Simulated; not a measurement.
# CHBGe (singlet): trial inputs and their diagnosis at a displaced geometry (v2)

2 inputs are run for CHBGe (singlet) as typed; the log has to tell whether the result can be used and what must change.

Program: an electronic-structure code, Gaussian basis. Level of theory: the settings change from run to run. These are calculated values, not measurements.

17 further runs of the same task are left out: 7 that didn't finish, 10 set aside as unsound or not needed.

## (1) The system

The geometry is a PBE0/def2-TZVP stationary point (not a proven minimum) with its atoms shifted at random (size 0.100 Å). No spin-orbit coupling is included. 

4 atoms, charge 0, spin multiplicity 1.

Atoms are counted from 1 here; the program's logs count them from 0.

Bond lengths: C1–B2 1.336 Å, C1–H4 1.097 Å, B2–Ge3 1.922 Å. Angles: B2–C1–H4 171.7°, C1–B2–Ge3 170.5°.

## (2) Try 1

in.yaml reads:

```yaml
crystal:
  periodic: [false, false, false]
  atoms:
    - {symbol: C, position_ang: [0.064568, 0.023749, 0.869266]}
    - {symbol: B, position_ang: [-0.100306, 0.032123, -0.456240]}
    - {symbol: Ge, position_ang: [-0.023685, -0.000301, -2.376120]}
    - {symbol: H, position_ang: [0.059423, -0.055571, 1.963094]}
basis:
  gaussian: {orbitals: 6-31G}
correlation: {method: fic_mrcisd_q, electrons: valence, active_space: {window: {electrons: 2, orbitals: 2}, states: [{multiplicity: 1, weights: []}]}}
scf: {lower_state_search: off}
```

Command:

```
> dft run in.yaml --threads 1 --pin off --events-out ev --progress --plain --max-ram 2393MiB
```

Standard output:

```text
Error: set 0 has no weights, but each of its states needs one positive weight
```

Run time: 0.03 s. Hardware: 1 thread of Arm Neoverse V2, shared host.

**Diagnosis.** The run was refused. The list of states asked for (weights, spin or count) can't be met. Fix: mend what the message names.

## (3) Try 2

in.yaml reads:

```yaml
crystal:
  periodic: [false, false, false]
  atoms:
    - {symbol: C, position_ang: [0.064568, 0.023749, 0.869266]}
    - {symbol: B, position_ang: [-0.100306, 0.032123, -0.456240]}
    - {symbol: Ge, position_ang: [-0.023685, -0.000301, -2.376120]}
    - {symbol: H, position_ang: [0.059423, -0.055571, 1.963094]}
basis:
  gaussian: {orbitals: cc-pVDZ}
magnetization: {spin_polarized: false}
hamiltonian: {xc: {name: PBE0}}
correlation: {method: ccsd_t, frozen_orbitals: {C: 20}}
output: {forces: true}
```

Launched as before.

Standard output:

```text
Functional definition: PBE0
  name "PBE0"
  cite "Adamo & Barone, J. Chem. Phys. 110, 6158 (1999) doi:10.1063/1.478522"
  cite "Perdew, Burke & Ernzerhof, Phys. Rev. Lett. 77, 3865 (1996) doi:10.1103/PhysRevLett.77.3865"
  parent pbe
  parameter a = 0.25
  parameter kappa = 0.804
  parameter beta = 0.06672455060314922
  exchange = (1 - a)*pbe_x(kappa = kappa, mu = beta*pi^2/3) + a*exact_x
  correlation = pbe_c(beta = beta)
Error: "frozen_orbitals" has no count for B
```

Run time: 0.06 s. Hardware: 1 thread of Arm Neoverse V2, shared host.

Diagnosis: The run was refused. The frozen-orbital counts are incomplete or too large. Fix: leave frozen_orbitals out, or give each element a count that its core has.

## (4) How the runs ended

| try | level | ended | cause | time |
| --- | --- | --- | --- | --- |
| 1 | MRCISD+Q(2,2)/6-31G | refused | the list of states asked for (weights, spin or count) can't be met | 0.03 s |
| 2 | CCSD(T)/cc-pVDZ | refused | the frozen-orbital counts are incomplete or too large | 0.06 s |

2 refused.
